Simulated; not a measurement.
# C: an internal coordinate against the cell, part 3 of 4

Aim: map the energy of C (P6_3mc, No. 186; 12 atoms in the cell) over two coordinates, and find its wells, ridges and stiffness.

DFT LDA, scalar-relativistic, plane waves, PAW.

**4. The zero of the map**

input.yaml reads:

```yaml
crystal:
  lattice:
    - [2.4446005244, 0.0, 0.0]
    - [-1.2223002622, 2.1170861563, 0.0]
    - [0.0, 0.0, 29.0883073464]
  atoms:
    - { symbol: C, position: [0.6666666667, 0.3333333333, 0.0014381788] }
    - { symbol: C, position: [0.6666666667, 0.3333333333, 0.5014563039] }
    - { symbol: C, position: [0.6666666667, 0.3333333333, 0.7298539282] }
    - { symbol: C, position: [0.6666666667, 0.3333333333, 0.2298723132] }
    - { symbol: C, position: [0.0, 0.0, 0.6156893956] }
    - { symbol: C, position: [0.3333333333, 0.6666666667, 0.2298539282] }
    - { symbol: C, position: [0.0, 0.0, 0.1156893956] }
    - { symbol: C, position: [0.6666666667, 0.3333333333, 0.6156898702] }
    - { symbol: C, position: [0.3333333333, 0.6666666667, 0.7298723132] }
    - { symbol: C, position: [0.3333333333, 0.6666666667, 0.1156898702] }
    - { symbol: C, position: [0.3333333333, 0.6666666667, 0.5014381788] }
    - { symbol: C, position: [0.3333333333, 0.6666666667, 0.0014563039] }
basis:
  ecutwfc: 520.0
kpoints:
  mp_grid: { grid: [18, 18, 2] }
hamiltonian:
  xc: lda
  pseudopotentials: { kind: paw, paw: { folder: soft_1 } }
scf:
  occupations: { method: gaussian, width: 0.15 }
output:
  forces: true
  stress: true
  eigenvalues: true
  write_density: true
  write_potential: true
  elf: true
  volumetric_format: npy
```

On the command line:

```bash
$ dft run input.yaml --threads 4 --pin off --max-ram 8192MiB --backend cpu --events-out ev --progress --plain --runs-dir out
```

What it wrote:

```text
Warning: <dir> the record states the generating functional pbe (its physics header spells it `PBE`), which answers neither for hamiltonian.xc's functional nor for the lda family's — results may be inconsistent (PPs are generated against a specific XC)
Warning: RAYON_NUM_THREADS=4 ignored (pool sized by the plan → 4); use --threads N
Engine: dft, x86_64-unknown-linux-gnu
Pseudopotentials: kind: paw
Pseudopotential: C, paw, valence charge 4, recommended cutoff 420 eV (normal), <dir>
Functional definition: SPW92
  exchange = slater_x
  correlation = pw_c
Crystal: 12 atoms, lattice volume = 150.544 Å³
Basis set: ecut = 520 eV, 4099 PW (Γ)
Bands: 36, of which v1, the nominal top of the filled ones, is band 24 counted from 1 (23 counted from 0)
Symmetry: 12 space group operations
Space group: P63mc (ITA 186), of the structure as read, at distance tolerance 5.3e-5 Å
k-points: 74 of 648
Non-local potential: C, projectors of the file, l = 0: 2, l = 1: 2, l = 2: 1
PAW form: soft (Blöchl's): semilocal exchange-correlation on the pseudo side does not see the compensation charge
PAW frozen core: C, regenerated for the run's functional, and the local potential with it (the file was generated under x = pbe(κ = 0.804, μ = 0.2195149727645171), c = pbe(β = 0.06672455060314922))
PAW one-centre angular grid: C, 110 points (default); XC on 64 Gauss nodes
Initial density: superposition of atomic densities (neutral atoms: chi_scale 0, normalization atom)
Initial wavefunctions: pseudopotential atomic-orbital guess
Functional: x = slater, c = lda
SCF iter   1: F=—  HF=-2923.540334 eV  |F-HF|=—  |Δ(HF+E_count)|=         —  Δρ=1.12e-1  dr2=1.66e1  ethr=3.10e-3  ⟨swp⟩=9.4  Hψ=15283  notcnv=0  defer=21
preconditioner: auto → LDOS  [metal: Δε(μ)=0.050 eV  Ē_g=16.529 eV  σ=0.150 eV  W_gap=0.18  n_scr=20 (ndim 8)  ℏωp=21.0 eV  f_vac=0.293  D(μ)=0.36/eV (n_scr^D=6)  β→1.0]
SCF iter   2: F=—  HF=-2917.404428 eV  |F-HF|=—  |Δ(HF+E_count)|=    6.14e0  Δρ=4.50e-2  dr2=3.44e0  ethr=3.10e-3  ⟨swp⟩=5.1  Hψ=8095  notcnv=0  defer=456
SCF iter   3: F=—  HF=-2915.800481 eV  |F-HF|=—  |Δ(HF+E_count)|=    1.60e0  Δρ=4.95e-3  dr2=5.71e-2  ethr=3.10e-3  ⟨swp⟩=3.6  Hψ=5881  notcnv=0  defer=462
SCF iter   4: F=—  HF=-2915.786100 eV  |F-HF|=—  |Δ(HF+E_count)|=   1.44e-2  Δρ=3.59e-3  dr2=2.83e-2  ethr=1.19e-4  ⟨swp⟩=2.5  Hψ=4898  notcnv=0  defer=463
SCF iter   5: F=—  HF=-2915.779280 eV  |F-HF|=—  |Δ(HF+E_count)|=   6.82e-3  Δρ=9.77e-4  dr2=2.30e-3  ethr=5.89e-5  ⟨swp⟩=2.5  Hψ=3743  notcnv=0  defer=463
SCF iter   6: F=—  HF=-2915.778735 eV  |F-HF|=—  |Δ(HF+E_count)|=   5.45e-4  Δρ=2.61e-4  dr2=9.26e-5  ethr=4.78e-6  ⟨swp⟩=2.4  Hψ=3842  notcnv=0  defer=461
SCF iter   7: F=—  HF=-2915.778680 eV  |F-HF|=—  |Δ(HF+E_count)|=   5.54e-5  Δρ=3.51e-5  dr2=1.46e-6  ethr=1.93e-7  ⟨swp⟩=2.0  Hψ=4101  notcnv=0  defer=460
SCF iter   8: F=-2915.778680 eV  HF=-2915.778680 eV  |F-HF|=9.94e-9  |Δ(HF+E_count)|=   1.85e-7  Δρ=6.25e-6  dr2=3.51e-8  ethr=2.08e-10  ⟨swp⟩=46.3  Hψ=33910  notcnv=0
the search or the solves at the SCF's close seem to have found levels that the self-consistency loop had missed (the run counts 1). By its estimate they hold under 1e-12 electrons; where the run keeps them, the occupations were computed again with them
SCF 1 converged in 8 iterations: F = -2915.778680 eV  dr2 = 3.51e-8
WARN: The output density's exchange-correlation potential varies sharply where the density is thin. Do not read a vacuum level from v_tot or v_xc, or from such a field of the output density. On a cell that repeats whose density bears no net charge and no dipole along the vacuum's axis use v_es (v_loc + v_h of the components); under efield.dipole_correction with no amplitude use v_es + v_field, which holds any external_charges[].barrier, or the levels of the report's work_function block, which leave it out; under a non-zero efield.amplitude the vacuum is tilted and has no level; on a cell that repeats and bears such a dipole with no correction it is tilted too, and efield.dipole_correction with no amplitude gives each side of its ramp a level where efield: is served; in a cell that repeats whose density bears a net charge (total_charge, or a fill off its count) it is curved and has none; of a slab under crystal.periodic whose density bears no net charge use v_es, which has a level on each side, short of where the two are joined; of another it falls or rises all the way out and has none; of a slab beside external_charges read slab_vacuum_level instead, which it has where they leave it neutral. The grid or the basis barely resolves most such structure, and the values can differ between equally converged runs; as a rule a tighter scf.convergence.dr2_threshold does not remove it. Where the density itself ripples (under the LDA too) a higher basis.ecutwfc lessens it. The files hold the spikes' plane waves up to the density's cutoff. Files: v_tot_of_output_density and the like, and their columns of v_z.tsv (output.write_potential); v_xc_of_output_density and the like, and their columns of v_comp_z.tsv (output.write_potential_components). Measured: with its Gaussian average of σ = 0.25 Å subtracted twice, the exchange-correlation potential is over 0.1 eV at 411 of the grid points where the equally averaged density (valence and model cores) is under 1e-3 e/Å³, and 0.209 eV at the most among them, at an averaged density of 5.5e-5 e/Å³. The input density's (outcome.potential() and, of a run that writes arrays, v_tot and v_xc) is over 0.1 eV, so measured, at 392 points of its own thin density, 0.212 eV at the most. See output.write_potential in the manual, Limitations
SCF converged after 8 iterations
Free energy (F): -2915.778680 eV
Harris-Foulkes:  -2915.778680 eV  (|F-HF|=9.94e-9)
Internal energy: -2915.774520 eV  (E = F + TS)
E sigma→0 (E₀):  -2915.776600 eV
Entropy (-TS):   -0.004159 eV (-0.347 meV/atom)
Fermi energy:    3.394846 eV
--- Per-component energies (eV) ---
  E_band       = -275.499112
  E_kinetic    = 1068.836508
  E_local      = -7588.824695  (includes V_loc(G=0)·N_el)
  E_nonlocal   = 295.659230
  E_hartree    = 3372.907672
  E_xc         = -559.279147
  E_vxc        = -691.665428  (∫ρ·V_xc dr)
  E_paw        = -1112.629281  (= ΣΔE_a)
  E_vpaw       = -105.322857  (= ΣTr[D̂ρ^β])
  E_aug_tail   = -0.000016  (compensation charges beyond the density's cutoff)
  E_ewald      = 1606.801221
  E_core_change = 0.753990  (= ΣΔE_core)
  E_smearing   = -0.004159  (= −TS)
  E_closure    = -0.000000  (closes the sum)
  Σ components = -2915.778680   (vs F -2915.778680, Δ=0.00e0)
--- Forces (eV/Å), atoms counted from 1 ---
  atom   1  C      0.00000000     0.00000000     0.00017048
  atom   2  C      0.00000000     0.00000000     0.00016556
  atom   3  C      0.00000000     0.00000000     0.00019090
  atom   4  C      0.00000000     0.00000000     0.00005361
  atom   5  C      0.00000000     0.00000000    -0.00010866
  atom   6  C     -0.00000000    -0.00000000     0.00019090
  atom   7  C      0.00000000    -0.00000000    -0.00010866
  atom   8  C      0.00000000    -0.00000000    -0.00045663
  atom   9  C      0.00000000    -0.00000000     0.00005361
  atom  10  C      0.00000000     0.00000000    -0.00045663
  atom  11  C     -0.00000000    -0.00000000     0.00017048
  atom  12  C     -0.00000000    -0.00000000     0.00016556
  max |Σ_I F_I| component: 3.05e-5 eV/Å
--- Stress (GPa, compression-positive) ---
        0.000033      -0.000000      -0.000000
       -0.000000       0.000033      -0.000000
       -0.000000      -0.000000      -0.002689
  P = ⅓ Tr σ = -0.0009 GPa (-0.009 kbar)
--- Band table (eV; the first three rows and the last of 74) ---
  k-point 0: bands = ["-16.2068", "-16.2068", "-16.0914", "-16.0914", "-15.9647", "-15.9647", "-5.1282", "-5.1280", "-4.4221", "-4.4217", "-3.6271", "-3.6267", "0.4041", "0.4041", "0.4041", "0.4041", "0.4074", "0.4074", "0.4074", "0.4074", "0.4222", "0.4222", "0.4222", "0.4222", "6.6601", "6.8803", "7.2963", "7.9323", "8.6535", "9.6002", "10.6702", "11.8639", "11.8639", "11.8639", "11.8639", "11.8791"]
  k-point 1: bands = ["-16.2068", "-16.2068", "-16.0914", "-16.0914", "-15.9647", "-15.9647", "-5.1281", "-5.1281", "-4.4219", "-4.4219", "-3.6269", "-3.6269", "0.4041", "0.4041", "0.4041", "0.4041", "0.4074", "0.4074", "0.4074", "0.4074", "0.4222", "0.4222", "0.4222", "0.4222", "6.7426", "6.7426", "7.5873", "7.5873", "9.1160", "9.1160", "11.2457", "11.2457", "11.8639", "11.8639", "11.8639", "11.8639"]
  k-point 2: bands = ["-16.1327", "-16.1327", "-16.0179", "-16.0179", "-15.8917", "-15.8917", "-5.0370", "-5.0369", "-4.3328", "-4.3323", "-3.5401", "-3.5397", "0.1085", "0.1085", "0.1141", "0.1141", "0.1313", "0.1313", "0.2416", "0.2416", "0.2465", "0.2465", "0.2630", "0.2630", "6.7589", "6.9803", "7.3904", "8.0283", "8.7432", "9.6888", "10.7533", "11.8747", "11.8934", "11.8990", "11.9272", "11.9521"]
  k-point 73: bands = ["-9.1159", "-9.1159", "-9.0455", "-9.0455", "-9.0431", "-9.0431", "-9.0414", "-9.0414", "-9.0322", "-9.0322", "-8.9660", "-8.9660", "-7.3634", "-7.3634", "-7.3600", "-7.3600", "-7.3509", "-7.3509", "2.8990", "2.8990", "3.3822", "3.3822", "3.3895", "3.3895", "3.3977", "3.3977", "3.4100", "3.4100", "3.9302", "3.9302", "13.5051", "13.5051", "13.6720", "13.6720", "14.0422", "14.0422"]
```

Run time: 20 s. Hardware: 4 threads of AMD EPYC 7R43 (Zen 3), shared host; peak memory 0.77 GiB.

Density in a lattice plane of the grid's cell (edges 2.44 and 29.09 Å, at 0.333 of the third edge), which holds C.

Ten even steps from ' ' (0.00 e/Å³) to '@' (1.85 e/Å³):
```
            
            
            
            
::::::==++==
........::..
      ......
--::--++**++
            
**==**@@%%@@
            
            
            
            
::::::==++==
........::..
  ..        
--++--..  ..
            
**==**@@%%@@
```
Columns run along the first of these edges and rows up along the second, over one cell in 6 and 20 even steps from the bottom left corner. Atoms in the plane (fractional): C at (0.67, 0.00), C at (0.67, 0.50), C at (0.67, 0.73), C at (0.67, 0.23), C at (0.67, 0.62).

ELF in the same plane.

Ten even steps from '0' (0.00) to '9' (0.87):
```
101222
000000
000000
000000
757767
535666
434565
857747
000111
968606
111222
000000
000000
000000
757767
535666
464000
897202
000111
968606
```
Columns run along the first of these edges and rows up along the second, over one cell in 6 and 20 even steps from the bottom left corner. Atoms in the plane (fractional): C at (0.67, 0.00), C at (0.67, 0.50), C at (0.67, 0.73), C at (0.67, 0.23), C at (0.67, 0.62).

Both are smooth fields of the valence electrons: close to the nuclei they are not physical.

Outside the cores ELF peaks at 0.94 on the C–C line, 0.7 Å from C.

**5. Plan of the scan**

Atoms count from 1 in the order of the input.

The energy is mapped over a free internal coordinate and the cell.

First coordinate, shift of C8 along [0 0 1], its symmetry partners moved as symmetry demands (measured in the relaxed cell): 7 values from −0.169 Å. Second coordinate, volume per atom at fixed shape: 7 values from 10.79 to 14.30 Å³.

Nothing else is relaxed (all other coordinates fixed). Energies count from the relaxed crystal. Points are written as (first, second).

Of the runs on the grid, 8 are shown in the steps below; the others differ only in the two coordinates.

**6. The run at (0.169 Å, 10.79 Å³)**

Changes to input.yaml since step 4:

```diff
@@ -2,5 +2,5 @@
   lattice:
-    - [2.4446005244, 0.0, 0.0]
-    - [-1.2223002622, 2.1170861563, 0.0]
-    - [0.0, 0.0, 29.0883073464]
+    - [2.3247365973, 0.0, 0.0]
+    - [-1.1623682987, 2.0132809504, 0.0]
+    - [0.0, 0.0, 27.6620461979]
   atoms:
@@ -13,5 +13,5 @@
     - { symbol: C, position: [0.0, 0.0, 0.1156893956] }
-    - { symbol: C, position: [0.6666666667, 0.3333333333, 0.6156898702] }
+    - { symbol: C, position: [0.6666666667, 0.3333333333, 0.6214997648] }
     - { symbol: C, position: [0.3333333333, 0.6666666667, 0.7298723132] }
-    - { symbol: C, position: [0.3333333333, 0.6666666667, 0.1156898702] }
+    - { symbol: C, position: [0.3333333333, 0.6666666667, 0.1214997648] }
     - { symbol: C, position: [0.3333333333, 0.6666666667, 0.5014381788] }
@@ -31,5 +31 @@
   eigenvalues: true
-  write_density: true
-  write_potential: true
-  elf: true
-  volumetric_format: npy
```

On the command line:

```bash
$ dft run input.yaml --threads 4 --pin off --max-ram 8192MiB --backend cpu --events-out ev --progress --plain --runs-dir out
```

What it wrote (excerpt; [...] marks lines left out):

```text
Warning: <dir> the record states the generating functional pbe (its physics header spells it `PBE`), which answers neither for hamiltonian.xc's functional nor for the lda family's — results may be inconsistent (PPs are generated against a specific XC)
Warning: RAYON_NUM_THREADS=4 ignored (pool sized by the plan → 4); use --threads N
[...]
[... 3 set-up lines as earlier in the session ...]
[...]
Crystal: 12 atoms, lattice volume = 129.468 Å³
Basis set: ecut = 520 eV, 3565 PW (Γ)
[...]
  atom   2  C     -0.00000000    -0.00000000    -0.01665793
  atom   3  C      0.00000000    -0.00000000     0.01906034
  atom   4  C      0.00000000    -0.00000000     0.06980314
  atom   5  C      0.00000000    -0.00000000     2.56487695
  atom   6  C     -0.00000000     0.00000000     0.01906034
  atom   7  C     -0.00000000     0.00000000     2.56487695
  atom   8  C      0.00000000     0.00000000    -2.63573983
[...]
--- Stress (GPa, compression-positive) ---
       57.909921      -0.000000       0.000000
       -0.000000      57.909921       0.000000
        0.000000       0.000000      -0.214065
  P = ⅓ Tr σ = 38.5353 GPa (385.353 kbar)
--- Band table (eV; the first three rows and the last of 74) ---
[...]
```

Wall time 15 s (4 threads of AMD EPYC 7R43 (Zen 3), shared host); peak memory 0.69 GiB.

Energy on the map's scale: 228 meV/atom.

**7. Point (0.169 Å, 13.13 Å³)**

Changes to input.yaml since step 6:

```diff
@@ -2,5 +2,5 @@
   lattice:
-    - [2.3247365973, 0.0, 0.0]
-    - [-1.1623682987, 2.0132809504, 0.0]
-    - [0.0, 0.0, 27.6620461979]
+    - [2.4820619791, 0.0, 0.0]
+    - [-1.2410309896, 2.1495287277, 0.0]
+    - [0.0, 0.0, 29.5340612832]
   atoms:
@@ -31 +31,5 @@
   eigenvalues: true
+  write_density: true
+  write_potential: true
+  elf: true
+  volumetric_format: npy
```

On the command line:

```bash
$ dft run input.yaml --threads 4 --pin off --max-ram 8192MiB --backend cpu --events-out ev --progress --plain --runs-dir out
```

What it wrote (excerpt; [...] marks lines left out):

```text
[...]
WARN: The output density's exchange-correlation potential varies sharply where the density is thin. Do not read a vacuum level from v_tot or v_xc, or from such a field of the output density. On a cell that repeats whose density bears no net charge and no dipole along the vacuum's axis use [...]
SCF converged after 9 iterations
Free energy (F): -2915.068756 eV
[...]
E sigma→0 (E₀):  -2915.066715 eV
Entropy (-TS):   -0.004083 eV (-0.340 meV/atom)
Fermi energy:    2.994087 eV
[...]
--- Forces (eV/Å), atoms counted from 1 ---
[...]
  atom   3  C      0.00000000     0.00000000    -0.01462388
  atom   4  C      0.00000000     0.00000000     0.01591971
  atom   5  C      0.00000000     0.00000000     2.99393082
  atom   6  C     -0.00000000    -0.00000000    -0.01462388
  atom   7  C     -0.00000000    -0.00000000     2.99393082
  atom   8  C     -0.00000000    -0.00000000    -3.02184671
[...]
--- Stress (GPa, compression-positive) ---
      -12.558206       0.000000      -0.000000
       -0.000000     -12.558206      -0.000000
       -0.000000       0.000000      -1.228733
  P = ⅓ Tr σ = -8.7817 GPa (-87.817 kbar)
--- Band table (eV; the first three rows and the last of 74) ---
[...]
```

Wall time 17 s (4 threads of AMD EPYC 7R43 (Zen 3), shared host); peak memory 0.79 GiB.

Density in a lattice plane of the grid's cell (edges 2.48 and 29.53 Å, at 0.333 of the third edge), which holds C.

Ten even steps from '0' (0.00 e/Å³) to '9' (1.80 e/Å³):
```
000000
000000
000000
000000
222444
111121
101121
323344
000000
646989
000000
000000
000000
000000
222454
111121
111000
343101
000000
646989
```
Columns run along the first of these edges and rows up along the second, over one cell in 6 and 20 even steps from the bottom left corner. Atoms in the plane (fractional): C at (0.67, 0.00), C at (0.67, 0.50), C at (0.67, 0.73), C at (0.67, 0.23), C at (0.67, 0.62).

ELF in the same plane.

Ten even steps from ' ' (0.00) to '@' (0.84):
```
..  ..::::::
            
            
            
##++##%%##%%
++--++**##**
++::++##%%##
##**####**##
      ......
@@**@@**  **
..  ..::::::
            
            
            
##++##%%##%%
++--++**##**
++##++..  ..
##@@##::  ::
      ......
@@**@@**  **
```
Columns run along the first of these edges and rows up along the second, over one cell in 6 and 20 even steps from the bottom left corner. Atoms in the plane (fractional): C at (0.67, 0.00), C at (0.67, 0.50), C at (0.67, 0.73), C at (0.67, 0.23), C at (0.67, 0.62).

Both are smooth fields of the valence electrons: close to the nuclei they are not physical.

Outside the cores ELF peaks at 0.94 on the C–C line, 0.7 Å from C.

On the map this point reads 59 meV/atom.

**8. Grid point (0.169 Å, 12.55 Å³)**

Changes to input.yaml since step 7:

```diff
@@ -2,5 +2,5 @@
   lattice:
-    - [2.4820619791, 0.0, 0.0]
-    - [-1.2410309896, 2.1495287277, 0.0]
-    - [0.0, 0.0, 29.5340612832]
+    - [2.4446005244, 0.0, 0.0]
+    - [-1.2223002622, 2.1170861563, 0.0]
+    - [0.0, 0.0, 29.0883073464]
   atoms:
@@ -31,5 +31 @@
   eigenvalues: true
-  write_density: true
-  write_potential: true
-  elf: true
-  volumetric_format: npy
```

On the command line:

```bash
$ dft run input.yaml --threads 4 --pin off --max-ram 8192MiB --backend cpu --events-out ev --progress --plain --runs-dir out
```

What it wrote (excerpt; [...] marks lines left out):

```text
Warning: <dir> the record states the generating functional pbe (its physics header spells it `PBE`), which answers neither for hamiltonian.xc's functional nor for the lda family's — results may be inconsistent (PPs are generated against a specific XC)
Warning: RAYON_NUM_THREADS=4 ignored (pool sized by the plan → 4); use --threads N
[...]
[... 3 set-up lines as earlier in the session ...]
[...]
Crystal: 12 atoms, lattice volume = 150.544 Å³
Basis set: ecut = 520 eV, 4099 PW (Γ)
[...]
  atom   2  C      0.00000000     0.00000000     0.00185390
  atom   3  C      0.00000000     0.00000000    -0.00889120
  atom   4  C      0.00000000     0.00000000     0.02563958
  atom   5  C      0.00000000     0.00000000     2.93478397
  atom   6  C      0.00000000    -0.00000000    -0.00889120
  atom   7  C      0.00000000    -0.00000000     2.93478397
  atom   8  C     -0.00000000    -0.00000000    -2.97083904
[...]
--- Stress (GPa, compression-positive) ---
       -0.117761      -0.000000      -0.000000
       -0.000000      -0.117761      -0.000000
       -0.000000      -0.000000      -1.087024
  P = ⅓ Tr σ = -0.4408 GPa (-4.408 kbar)
--- Band table (eV; the first three rows and the last of 74) ---
[...]
```

Run time: 18 s. Hardware: 4 threads of AMD EPYC 7R43 (Zen 3), shared host; peak memory 0.77 GiB.

Energy on the map's scale: 42 meV/atom.

**9. Grid point (−0.113 Å, 10.79 Å³)**

Changes to input.yaml since step 8:

```diff
@@ -2,5 +2,5 @@
   lattice:
-    - [2.4446005244, 0.0, 0.0]
-    - [-1.2223002622, 2.1170861563, 0.0]
-    - [0.0, 0.0, 29.0883073464]
+    - [2.3247365973, 0.0, 0.0]
+    - [-1.1623682987, 2.0132809504, 0.0]
+    - [0.0, 0.0, 27.6620461979]
   atoms:
@@ -13,5 +13,5 @@
     - { symbol: C, position: [0.0, 0.0, 0.1156893956] }
-    - { symbol: C, position: [0.6666666667, 0.3333333333, 0.6214997648] }
+    - { symbol: C, position: [0.6666666667, 0.3333333333, 0.6118154612] }
     - { symbol: C, position: [0.3333333333, 0.6666666667, 0.7298723132] }
-    - { symbol: C, position: [0.3333333333, 0.6666666667, 0.1214997648] }
+    - { symbol: C, position: [0.3333333333, 0.6666666667, 0.1118154612] }
     - { symbol: C, position: [0.3333333333, 0.6666666667, 0.5014381788] }
```

On the command line:

```bash
$ dft run input.yaml --threads 4 --pin off --max-ram 8192MiB --backend cpu --events-out ev --progress --plain --runs-dir out
```

What it wrote (excerpt; [...] marks lines left out):

```text
[...]
SCF converged after 9 iterations
Free energy (F): -2913.281061 eV
[...]
E sigma→0 (E₀):  -2913.279018 eV
Entropy (-TS):   -0.004086 eV (-0.340 meV/atom)
Fermi energy:    4.777361 eV
[...]
--- Forces (eV/Å), atoms counted from 1 ---
  atom   1  C      0.00000000    -0.00000000    -0.05344045
  atom   2  C      0.00000000    -0.00000000    -0.02211787
  atom   3  C      0.00000000    -0.00000000     0.02031421
[...]
  atom   5  C      0.00000000    -0.00000000    -1.69355499
  atom   6  C      0.00000000     0.00000000     0.02031421
  atom   7  C     -0.00000000     0.00000000    -1.69355499
  atom   8  C     -0.00000000     0.00000000     1.73929534
[...]
--- Stress (GPa, compression-positive) ---
       58.296755      -0.000000       0.000000
        0.000000      58.296755       0.000000
        0.000000      -0.000000       0.363436
  P = ⅓ Tr σ = 38.9856 GPa (389.856 kbar)
--- Band table (eV; the first three rows and the last of 74) ---
[...]
```

It took 12 s on 4 threads of AMD EPYC 7R43 (Zen 3), shared host; peak memory 0.69 GiB.

That is 208 meV/atom from the zero.

[end of part 3 of 4]
